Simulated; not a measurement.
# InAg: the effect of functional

InAg:

```
In Ag
1.0
     3.44153    0.00000    0.00000
     0.00000    3.44153    0.00000
     0.00000    0.00000    3.44153
In Ag
1 1
Direct
  0.50000 0.50000 0.50000
  0.00000 0.00000 0.00000
```

The cell comes from a database or a generator and needn't be the stable form of this composition.

The cell isn't the ideal one: volume scaled by 0.98.

Alike in all runs:

```yaml
Program: an electronic-structure code
Task: single point
Potentials_or_basis: all-electron LAPW, scalar-relativistic
Cutoff: 223 eV (chosen from the basis error)
Basis_error_allowed: 0.001 eV/atom
k_mesh: 8 × 8 × 8
Occupations: fermi-dirac, width 0.05 eV
Spin: no spin polarisation
```

```csv
functional,pressure (GPa)
LDA,?
PBEsol,-1.3
r2SCAN,1.0
```

**Question.** What does the run with functional LDA give?

**Answer.** Pressure -4.2 GPa.

Run times: 3 timed runs behind this (inputs of 2 atoms) needed 9.2 to 13 s of wall time each, on one thread of Intel Xeon at 2.7 GHz. The hosts were shared with other jobs. The program was a development build.
